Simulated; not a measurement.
**CH3BOS: one molecule under many settings**

Aim: run CH3BOS under a spread of inputs, and see what each costs and gives.

Program: an electronic-structure code, Gaussian basis. Level of theory: the settings change from run to run. These are calculated values, not measurements.

## (1) The geometry

The geometry comes from an earlier relaxation with PBE0-D4 in a triple-zeta def2 set; it is a stationary point, not always the lowest conformer.

SMILES `OBC=S`, 7 atoms, charge 0, spin multiplicity 1.

Atoms are counted from 1 here; the program's logs count them from 0.

Bond lengths: O1–B2 1.350 Å, O1–H5 0.961 Å, B2–C3 1.568 Å, B2–H6 1.198 Å, C3–S4 1.614 Å, C3–H7 1.094 Å. Angles: B2–O1–H5 113.6°, O1–B2–C3 116.9°, O1–B2–H6 121.9°, C3–B2–H6 121.3°, B2–C3–S4 122.4°, B2–C3–H7 118.8°, S4–C3–H7 118.9°.

## (2) SPW92/def2-mTZVP

Options: atoms shaken by 0.08 Å, density fitting with cc-pVTZ-jkfit, finite nuclei.

Contents of in.yaml:

```yaml
crystal:
  periodic: [false, false, false]
  atoms:
    - {symbol: O, position_ang: [-1.313878, 0.474224, 0.362405]}
    - {symbol: B, position_ang: [-0.028811, 0.443317, -0.051099]}
    - {symbol: C, position_ang: [0.689882, -0.800237, -0.045385]}
    - {symbol: S, position_ang: [2.323186, -0.873047, -0.780725]}
    - {symbol: H, position_ang: [-1.867717, 1.041340, 0.349782]}
    - {symbol: H, position_ang: [0.363373, 1.465557, -0.486951]}
    - {symbol: H, position_ang: [0.266984, -1.890704, 0.251955]}
basis:
  gaussian: {orbitals: def2-mTZVP, fitting: {mean_field: cc-pVTZ-jkfit}, nuclear_model: gaussian}
hamiltonian: {xc: {name: SPW92}}
```

Launch:

```console
$ dft run in.yaml --threads 2 --pin off --events-out ev --progress --plain --max-ram 4352MiB
```

The program printed:

```text
Functional definition: SPW92
  name "SPW92"
  cite "Dirac, Proc. Camb. Phil. Soc. 26, 376 (1930) doi:10.1017/S0305004100016108"
  cite "Slater, Phys. Rev. 81, 385 (1951) doi:10.1103/PhysRev.81.385"
  cite "Perdew & Wang, Phys. Rev. B 45, 13244 (1992) doi:10.1103/PhysRevB.45.13244"
  exchange = slater_x
  correlation = pw_c
448 factors; integrals over basis functions are off by at most 2.3e-1 eV
mean field evaluation 1: about -14555.4215 eV, gradient 9.1e1 eV
mean field evaluation 2: about -14432.4818 eV, gradient 2.3e2 eV
mean field evaluation 4: about -14565.5371 eV, gradient 6.1e1 eV
mean field evaluation 8: about -14574.4462 eV, gradient 1.3e-1 eV
mean field evaluation 16: about -14574.4462 eV, gradient 3.2e-5 eV
mean field -14574.44624452 eV, -535.6010205716 hartree, gradient 3.2e-5 eV, S^2 0.000000; 1 other end points of the search recorded, 0 dependent functions left out
reference -14574.44627815 eV, -535.6010218075 hartree; 19, 19 occupied and 74, 74 virtual orbitals, 448 factors
Total energy: -14574.44627815 eV, -535.6010218075 hartree
```

It took 0.65 s on 2 threads of Arm Neoverse V1, shared host.

## (3) B97/aug-pcseg-2

This run has atoms shaken by 0.03 Å, a grid of angular degree 11.

Contents of in.yaml:

```yaml
crystal:
  periodic: [false, false, false]
  atoms:
    - {symbol: O, position_ang: [-1.333063, 0.373203, 0.505493]}
    - {symbol: B, position_ang: [-0.146071, 0.451363, -0.077443]}
    - {symbol: C, position_ang: [0.711013, -0.947749, -0.105852]}
    - {symbol: S, position_ang: [2.207967, -0.916964, -0.762372]}
    - {symbol: H, position_ang: [-1.934281, 1.186639, 0.511237]}
    - {symbol: H, position_ang: [0.292500, 1.508021, -0.484654]}
    - {symbol: H, position_ang: [0.259620, -1.759691, 0.271990]}
basis:
  gaussian: {orbitals: aug-pcseg-2, final_grid: {core_spheres: 5, valence_spheres: 4, degree: 11}}
hamiltonian: {xc: {name: B97}}
output: {forces: true}
```

Launched as before.

The program printed, cut to the lines that bear on the results:

```text
Functional definition: B97
  name "B97"
  cite "Becke, J. Chem. Phys. 107, 8554 (1997) doi:10.1063/1.475007"
[...]
      + integral(e_c_pw_opposite_spin*poly(b97_u_opposite, cos0, cos1, cos2))
1109 factors; their error is unknown
[...]
mean field -14644.05913100 eV, -538.1592469646 hartree, gradient 5.7e-5 eV, S^2 0.000000; 0 other end points of the search recorded, 0 dependent functions left out
[...]
reference -14644.05916949 eV, -538.1592483791 hartree; 19, 19 occupied and 238, 238 virtual orbitals, 1109 factors
Total energy: -14644.05916949 eV, -538.1592483791 hartree
Atom 0 at    -1.333063     0.373203     0.505493 Å, force    -2.695392     1.426902     0.517952 eV/Å
Atom 1 at    -0.146071     0.451363    -0.077443 Å, force     1.649711    -0.321512    -0.307376 eV/Å
Atom 2 at     0.711013    -0.947749    -0.105852 Å, force     1.213278     4.802127    -1.765461 eV/Å
Atom 3 at     2.207967    -0.916964    -0.762372 Å, force    -0.335962    -0.424652     0.271708 eV/Å
Atom 4 at    -1.934281     1.186639     0.511237 Å, force     1.529381    -1.651357    -0.039814 eV/Å
Atom 5 at     0.292500     1.508021    -0.484654 Å, force    -0.092184    -0.474177    -0.021206 eV/Å
Atom 6 at     0.259620    -1.759691     0.271990 Å, force    -1.268832    -3.357330     1.344198 eV/Å
Dipole moment:    -0.549143     0.277422     0.140323 e Å
```

Run time: 6.5 s. Hardware: 2 threads of Arm Neoverse V1, shared host; peak memory 0.64 GiB.

Largest force 5.258 eV/Å, dipole 3.03 D.

## (4) PBE/6-31G

This run has charge -1, multiplicity 2, a grid of angular degree 23.

Contents of in.yaml:

```yaml
crystal:
  periodic: [false, false, false]
  atoms:
    - {symbol: O, position_ang: [-1.380827, 0.346849, 0.503559]}
    - {symbol: B, position_ang: [-0.152085, 0.450125, -0.047117]}
    - {symbol: C, position_ang: [0.711087, -0.858135, -0.104497]}
    - {symbol: S, position_ang: [2.195486, -0.886120, -0.736343]}
    - {symbol: H, position_ang: [-1.867958, 1.174795, 0.514149]}
    - {symbol: H, position_ang: [0.264427, 1.489232, -0.473555]}
    - {symbol: H, position_ang: [0.291069, -1.784747, 0.298105]}
basis:
  gaussian: {orbitals: 6-31G, final_grid: {core_spheres: 8, valence_spheres: 7, degree: 23}}
total_charge: -1
magnetization: {spin_polarized: true, initial_magnetization: 1}
hamiltonian: {xc: {name: PBE}}
output: {forces: true}
```

Same command.

The program printed, cut to the lines that bear on the results:

```text
Functional definition: PBE
  name "PBE"
  cite "Perdew, Burke & Ernzerhof, Phys. Rev. Lett. 77, 3865 (1996) doi:10.1103/PhysRevLett.77.3865"
  parent pbe
[...]
564 factors; integrals over basis functions are off by at most 2.4e-4 eV
[...]
mean field -14633.66379463 eV, -537.7772253990 hartree, gradient 4.3e-5 eV, S^2 0.750804; 1 other end points of the search recorded, 0 dependent functions left out
[...]
reference -14633.66381784 eV, -537.7772262521 hartree; 20, 19 occupied and 26, 27 virtual orbitals, 564 factors
Total energy: -14633.66381784 eV, -537.7772262521 hartree
Atom 0 at    -1.380827     0.346849     0.503559 Å, force    -2.799937    -0.592014     1.340793 eV/Å
Atom 1 at    -0.152085     0.450125    -0.047117 Å, force     3.619176    -2.377826    -0.981407 eV/Å
Atom 2 at     0.711087    -0.858135    -0.104497 Å, force    -5.497843     2.200608     1.837839 eV/Å
Atom 3 at     2.195486    -0.886120    -0.736343 Å, force     5.695505    -0.387288    -2.356179 eV/Å
Atom 4 at    -1.867958     1.174795     0.514149 Å, force    -0.719998     0.923402     0.088013 eV/Å
Atom 5 at     0.264427     1.489232    -0.473555 Å, force     0.063758     0.559743    -0.161686 eV/Å
Atom 6 at     0.291069    -1.784747     0.298105 Å, force    -0.360661    -0.326623     0.232626 eV/Å
Dipole moment:    -0.794894     0.387814     0.248341 e Å
```

It took 0.9 s on 2 threads of Arm Neoverse V1, shared host.

Largest force 6.201 eV/Å, ⟨S²⟩ 0.751.

## (5) SVWN5/def2-mTZVPP

Set apart from the defaults: atoms shaken by 0.15 Å, density fitting with def2-universal-jkfit.

Contents of in.yaml:

```yaml
crystal:
  periodic: [false, false, false]
  atoms:
    - {symbol: O, position_ang: [-0.923492, 0.476299, 0.541419]}
    - {symbol: B, position_ang: [-0.304000, 0.483235, -0.149440]}
    - {symbol: C, position_ang: [0.857917, -0.785098, 0.346678]}
    - {symbol: S, position_ang: [2.320910, -0.575808, -0.586038]}
    - {symbol: H, position_ang: [-1.956681, 1.157157, 0.324816]}
    - {symbol: H, position_ang: [0.329271, 1.328372, -0.421427]}
    - {symbol: H, position_ang: [0.342326, -1.802778, -0.002880]}
basis:
  gaussian: {orbitals: def2-mTZVPP, fitting: {mean_field: def2-universal-jkfit}}
hamiltonian: {xc: {name: SVWN5}}
```

The command is unchanged.

The program printed:

```text
Functional definition: SVWN5
  name "SVWN5"
  cite "Dirac, Proc. Camb. Phil. Soc. 26, 376 (1930) doi:10.1017/S0305004100016108"
  cite "Slater, Phys. Rev. 81, 385 (1951) doi:10.1103/PhysRev.81.385"
  cite "Vosko, Wilk & Nusair, Can. J. Phys. 58, 1200 (1980) doi:10.1139/p80-159"
  exchange = slater_x
  correlation = vwn5_c
409 factors; integrals over basis functions are off by at most 8.8e-1 eV
mean field evaluation 1: about -14541.8288 eV, gradient 1.0e2 eV
mean field evaluation 2: about -14440.7304 eV, gradient 2.1e2 eV
mean field evaluation 4: about -14553.5642 eV, gradient 5.5e1 eV
mean field evaluation 8: about -14563.5550 eV, gradient 2.0e0 eV
mean field evaluation 16: about -14563.5734 eV, gradient 5.9e-5 eV
mean field -14563.57342640 eV, -535.2014518754 hartree, gradient 6.0e-5 eV, S^2 0.000000; 1 other end points of the search recorded, 0 dependent functions left out
reference -14563.57346206 eV, -535.2014531859 hartree; 19, 19 occupied and 85, 85 virtual orbitals, 409 factors
Total energy: -14563.57346206 eV, -535.2014531859 hartree
```

Run time: 0.75 s. Hardware: 2 threads of Arm Neoverse V1, shared host.

## (6) SPW92/def2-TZVPP

Options: charge -1, multiplicity 2, atoms shaken by 0.15 Å.

Contents of in.yaml:

```yaml
crystal:
  periodic: [false, false, false]
  atoms:
    - {symbol: O, position_ang: [-1.205986, 0.231591, 0.489167]}
    - {symbol: B, position_ang: [-0.013385, 0.429997, 0.185797]}
    - {symbol: C, position_ang: [0.661458, -0.767409, 0.197117]}
    - {symbol: S, position_ang: [2.317529, -0.793683, -0.755126]}
    - {symbol: H, position_ang: [-1.945646, 1.011393, 0.354083]}
    - {symbol: H, position_ang: [0.388576, 1.373639, -0.456378]}
    - {symbol: H, position_ang: [0.259327, -2.031315, 0.101796]}
basis:
  gaussian: {orbitals: def2-TZVPP}
total_charge: -1
magnetization: {spin_polarized: true, initial_magnetization: 1}
hamiltonian: {xc: {name: SPW92}}
output: {forces: true}
```

Same command.

The program printed, cut to the lines that bear on the results:

```text
Functional definition: SPW92
  name "SPW92"
  cite "Dirac, Proc. Camb. Phil. Soc. 26, 376 (1930) doi:10.1017/S0305004100016108"
  cite "Slater, Phys. Rev. 81, 385 (1951) doi:10.1103/PhysRev.81.385"
  cite "Perdew & Wang, Phys. Rev. B 45, 13244 (1992) doi:10.1103/PhysRevB.45.13244"
[...]
961 factors; their error is unknown
[...]
mean field -14575.84172032 eV, -535.6523033614 hartree, gradient 1.7e-5 eV, S^2 0.751785; 3 other end points of the search recorded, 0 dependent functions left out
[...]
reference -14575.84175535 eV, -535.6523046488 hartree; 20, 19 occupied and 157, 158 virtual orbitals, 961 factors
Total energy: -14575.84175535 eV, -535.6523046488 hartree
Atom 0 at    -1.205986     0.231591     0.489167 Å, force   -11.174156     2.327848     1.975078 eV/Å
Atom 1 at    -0.013385     0.429997     0.185797 Å, force     3.840793     3.462840    -2.597345 eV/Å
Atom 2 at     0.661458    -0.767409     0.197117 Å, force     6.027658    -7.937147    -2.653336 eV/Å
Atom 3 at     2.317529    -0.793683    -0.755126 Å, force    -2.201081     0.005904     1.543346 eV/Å
Atom 4 at    -1.945646     1.011393     0.354083 Å, force     2.635735    -2.316321     0.433734 eV/Å
Atom 5 at     0.388576     1.373639    -0.456378 Å, force     0.165518     0.561116     0.464211 eV/Å
Atom 6 at     0.259327    -2.031315     0.101796 Å, force     0.705533     3.895759     0.834312 eV/Å
Dipole moment:    -0.873048     0.321149     0.132297 e Å
```

Wall time 3.3 s (2 threads of Arm Neoverse V1, shared host); peak memory 0.25 GiB.

Largest force 11.584 eV/Å, ⟨S²⟩ 0.752.

## (7) RPBE/6-31G*

This run has charge -1, multiplicity 2, high accuracy.

Contents of in.yaml:

```yaml
crystal:
  periodic: [false, false, false]
  atoms:
    - {symbol: O, position_ang: [-1.380827, 0.346849, 0.503559]}
    - {symbol: B, position_ang: [-0.152085, 0.450125, -0.047117]}
    - {symbol: C, position_ang: [0.711087, -0.858135, -0.104497]}
    - {symbol: S, position_ang: [2.195486, -0.886120, -0.736343]}
    - {symbol: H, position_ang: [-1.867958, 1.174795, 0.514149]}
    - {symbol: H, position_ang: [0.264427, 1.489232, -0.473555]}
    - {symbol: H, position_ang: [0.291069, -1.784747, 0.298105]}
basis:
  gaussian: {orbitals: "6-31G*"}
total_charge: -1
magnetization: {spin_polarized: true, initial_magnetization: 1}
hamiltonian: {xc: {name: RPBE}}
accuracy: high
output: {forces: true}
```

Launched as before.

The program printed, cut to the lines that bear on the results:

```text
Functional definition: RPBE
  name "RPBE"
  cite "Hammer, Hansen & Nørskov, Phys. Rev. B 59, 7413 (1999) doi:10.1103/PhysRevB.59.7413"
  cite "Perdew, Burke & Ernzerhof, Phys. Rev. Lett. 77, 3865 (1996) doi:10.1103/PhysRevLett.77.3865"
[...]
1502 factors; integrals over basis functions are off by at most 3.7e-9 eV
[...]
mean field -14643.80639578 eV, -538.1499591163 hartree, gradient 6.9e-8 eV, S^2 0.751319; 1 other end points of the search recorded, 0 dependent functions left out
[...]
reference -14643.80639823 eV, -538.1499592066 hartree; 20, 19 occupied and 50, 51 virtual orbitals, 1502 factors
Total energy: -14643.80639823 eV, -538.1499592066 hartree
Atom 0 at    -1.380827     0.346849     0.503559 Å, force    -2.630979    -0.632616     1.278029 eV/Å
Atom 1 at    -0.152085     0.450125    -0.047117 Å, force     2.752240    -1.818408    -0.743942 eV/Å
Atom 2 at     0.711087    -0.858135    -0.104497 Å, force    -3.818538     1.913317     1.184617 eV/Å
Atom 3 at     2.195486    -0.886120    -0.736343 Å, force     4.164540    -0.382247    -1.698953 eV/Å
Atom 4 at    -1.867958     1.174795     0.514149 Å, force    -0.225611     0.721381    -0.075286 eV/Å
Atom 5 at     0.264427     1.489232    -0.473555 Å, force     0.087132     0.651004    -0.193459 eV/Å
Atom 6 at     0.291069    -1.784747     0.298105 Å, force    -0.328784    -0.452431     0.248995 eV/Å
Dipole moment:    -0.819118     0.353394     0.266931 e Å
```

It took 4.9 s on 2 threads of Arm Neoverse V1, shared host.

Largest force 4.514 eV/Å, ⟨S²⟩ 0.751.

## (8) wB97/x2c-TZVPPall

Options: unrestricted orbitals, atoms shaken by 0.03 Å, a point charge of -1.00 e beside it.

Contents of in.yaml:

```yaml
crystal:
  periodic: [false, false, false]
  atoms:
    - {symbol: O, position_ang: [-1.342494, 0.354454, 0.455836]}
    - {symbol: B, position_ang: [-0.126239, 0.421126, -0.041521]}
    - {symbol: C, position_ang: [0.716062, -0.864969, -0.091805]}
    - {symbol: S, position_ang: [2.225609, -0.871974, -0.714947]}
    - {symbol: H, position_ang: [-1.881663, 1.199515, 0.552618]}
    - {symbol: H, position_ang: [0.207589, 1.533985, -0.537180]}
    - {symbol: H, position_ang: [0.290062, -1.824723, 0.351649]}
basis:
  gaussian: {orbitals: x2c-TZVPPall, point_charges: [{charge: -1.00, position_ang: [4.919, -0.895, 0.274]}]}
magnetization: {spin_polarized: true, initial_magnetization: 0}
hamiltonian: {xc: {name: wB97}}
output: {forces: true}
```

The command is unchanged.

The program printed, cut to the lines that bear on the results:

```text
Functional definition: wB97
  name "wB97"
  cite "Chai & Head-Gordon, J. Chem. Phys. 128, 084106 (2008) doi:10.1063/1.2834918"
  cite "Becke, J. Chem. Phys. 107, 8554 (1997) doi:10.1063/1.475007"
[...]
  # The coefficients of nought are those of the uniform gas.
[...]
      + integral(e_c_pw_opposite_spin*poly(b97_u_opposite, 1, cos1, cos2, cos3, cos4))
970 factors; their error is unknown
292 factors; integrals over basis functions are off by at most 2.9e-5 eV
[...]
mean field -14677.58079443 eV, -539.3911453737 hartree, gradient 2.5e-5 eV, S^2 0.000000; 2 other end points of the search recorded, 0 dependent functions left out
[...]
reference -14677.58078466 eV, -539.3911450145 hartree; 19, 19 occupied and 158, 158 virtual orbitals, 970 factors
Total energy: -14677.58078466 eV, -539.3911450145 hartree
Relativity: scalar
Atom 0 at    -1.342494     0.354454     0.455836 Å, force    -3.891633     1.356414     1.696345 eV/Å
Atom 1 at    -0.126239     0.421126    -0.041521 Å, force     1.741745     1.909830    -1.567230 eV/Å
Atom 2 at     0.716062    -0.864969    -0.091805 Å, force     1.232592    -1.304412    -0.031395 eV/Å
Atom 3 at     2.225609    -0.871974    -0.714947 Å, force    -0.690134    -0.205039     0.587874 eV/Å
Atom 4 at    -1.881663     1.199515     0.552618 Å, force     1.510907    -1.860988    -0.483023 eV/Å
Atom 5 at     0.207589     1.533985    -0.537180 Å, force     0.102931    -1.058331     0.487672 eV/Å
Atom 6 at     0.290062    -1.824723     0.351649 Å, force     0.467125     1.105366    -0.545900 eV/Å
Dipole moment:     0.138855     0.155685     0.149013 e Å
```

Wall time 30 s (2 threads of Arm Neoverse V1, shared host); peak memory 0.53 GiB.

Largest force 4.457 eV/Å, dipole 1.23 D, ⟨S²⟩ 0.000.

## (9) RPBE/def2-TZVPP

Set apart from the defaults: charge +1, multiplicity 2.

Contents of in.yaml:

```yaml
crystal:
  periodic: [false, false, false]
  atoms:
    - {symbol: O, position_ang: [-1.380827, 0.346849, 0.503559]}
    - {symbol: B, position_ang: [-0.152085, 0.450125, -0.047117]}
    - {symbol: C, position_ang: [0.711087, -0.858135, -0.104497]}
    - {symbol: S, position_ang: [2.195486, -0.886120, -0.736343]}
    - {symbol: H, position_ang: [-1.867958, 1.174795, 0.514149]}
    - {symbol: H, position_ang: [0.264427, 1.489232, -0.473555]}
    - {symbol: H, position_ang: [0.291069, -1.784747, 0.298105]}
basis:
  gaussian: {orbitals: def2-TZVPP}
total_charge: 1
magnetization: {spin_polarized: true, initial_magnetization: 1}
hamiltonian: {xc: {name: RPBE}}
output: {forces: true}
```

The command is unchanged.

The program printed, cut to the lines that bear on the results:

```text
Functional definition: RPBE
  name "RPBE"
  cite "Hammer, Hansen & Nørskov, Phys. Rev. B 59, 7413 (1999) doi:10.1103/PhysRevB.59.7413"
  cite "Perdew, Burke & Ernzerhof, Phys. Rev. Lett. 77, 3865 (1996) doi:10.1103/PhysRevLett.77.3865"
[...]
961 factors; their error is unknown
[...]
mean field -14637.35420935 eV, -537.9128456386 hartree, gradient 3.7e-5 eV, S^2 0.758359; 1 other end points of the search recorded, 0 dependent functions left out
[...]
reference -14637.35424703 eV, -537.9128470234 hartree; 19, 18 occupied and 158, 159 virtual orbitals, 961 factors
Total energy: -14637.35424703 eV, -537.9128470234 hartree
Atom 0 at    -1.380827     0.346849     0.503559 Å, force     0.800704    -0.970783    -0.111019 eV/Å
Atom 1 at    -0.152085     0.450125    -0.047117 Å, force    -1.220284     1.764537     0.101420 eV/Å
Atom 2 at     0.711087    -0.858135    -0.104497 Å, force     1.310215    -0.737572    -0.387555 eV/Å
Atom 3 at     2.195486    -0.886120    -0.736343 Å, force    -0.457403    -0.144849     0.231703 eV/Å
Atom 4 at    -1.867958     1.174795     0.514149 Å, force    -0.459899     0.598565     0.054004 eV/Å
Atom 5 at     0.264427     1.489232    -0.473555 Å, force     0.166395    -0.119456    -0.042538 eV/Å
Atom 6 at     0.291069    -1.784747     0.298105 Å, force    -0.139726    -0.390442     0.153985 eV/Å
Dipole moment:     0.144482    -0.025638    -0.055707 e Å
```

Run time: 4.8 s. Hardware: 2 threads of Arm Neoverse V1, shared host.

Largest force 2.148 eV/Å, ⟨S²⟩ 0.758.

## (10) CAM-B3LYP/cc-pVDZ

This run has density fitting with cc-pVTZ-jkfit, D4 dispersion.

Changes to in.yaml since step 9:

```diff
@@ -11,6 +11,3 @@
 basis:
-  gaussian: {orbitals: def2-TZVPP}
-total_charge: 1
-magnetization: {spin_polarized: true, initial_magnetization: 1}
-hamiltonian: {xc: {name: RPBE}}
-output: {forces: true}
+  gaussian: {orbitals: cc-pVDZ, fitting: {mean_field: cc-pVTZ-jkfit}}
+hamiltonian: {xc: {name: CAM-B3LYP}, dispersion: d4}
```

Launched as before.

The program printed, cut to the lines that bear on the results:

```text
Functional definition: CAM-B3LYP
  name "CAM-B3LYP"
  cite "Yanai, Tew & Handy, Chem. Phys. Lett. 393, 51 (2004) doi:10.1016/j.cplett.2004.06.011"
  cite "Iikura, Tsuneda, Yanai & Hirao, J. Chem. Phys. 115, 3540 (2001) doi:10.1063/1.1383587"
  cite "Becke, Phys. Rev. A 38, 3098 (1988) doi:10.1103/PhysRevA.38.3098"
  cite "Lee, Yang & Parr, Phys. Rev. B 37, 785 (1988) doi:10.1103/PhysRevB.37.785"
  cite "Vosko, Wilk & Nusair, Can. J. Phys. 58, 1200 (1980) doi:10.1139/p80-159"
[...]
  # Exact exchange under (alpha + beta erf(omega r))/r, Becke's under what is left of 1/r.
[...]
448 factors; integrals over basis functions are off by at most 9.7e-2 eV
448 factors; integrals over basis functions are off by at most 1.1e-6 eV
[...]
mean field -14643.57330600 eV, -538.1413932250 hartree, gradient 2.7e-5 eV, S^2 0.000000; 0 other end points of the search recorded, 0 dependent functions left out
reference -14643.57341335 eV, -538.1413971702 hartree; 19, 19 occupied and 56, 56 virtual orbitals, 448 factors
Total energy: -14643.67593996 eV, -538.1451649534 hartree
```

Wall time 1 s (2 threads of Arm Neoverse V1, shared host).

## (11) The runs in one table

| level | charge | multiplicity | geometry | functions | energy (eV) | time |
| --- | --- | --- | --- | --- | --- | --- |
| SPW92/def2-mTZVP | 0 | 1 | shaken | 93 | -14574.446 | 0.65 s |
| B97/aug-pcseg-2 | 0 | 1 | shaken | 257 | -14644.059 | 6.5 s |
| PBE/6-31G | -1 | 2 | relaxed | 46 | -14633.664 | 0.9 s |
| SVWN5/def2-mTZVPP | 0 | 1 | shaken | 104 | -14563.573 | 0.75 s |
| SPW92/def2-TZVPP | -1 | 2 | shaken | 177 | -14575.842 | 3.3 s |
| RPBE/6-31G* | -1 | 2 | relaxed | 70 | -14643.806 | 4.9 s |
| wB97/x2c-TZVPPall | 0 | 1 | shaken, point charge | 177 | -14677.581 | 30 s |
| RPBE/def2-TZVPP | 1 | 2 | relaxed | 177 | -14637.354 | 4.8 s |
| CAM-B3LYP/cc-pVDZ | 0 | 1 | relaxed | 75 | -14643.676 | 1 s |

## (12) Outcome

| quantity | value |
| --- | --- |
| runs | 9 |
| quickest | SPW92/def2-mTZVP, 0.65 s |
| slowest | wB97/x2c-TZVPPall, 30 s |

**Reading.** The runs differ in state or geometry as well as level, so their energies can't be set against each other. wB97/x2c-TZVPPall took 45 times as long as SPW92/def2-mTZVP. The jobs differ in tasks and options as well as level.
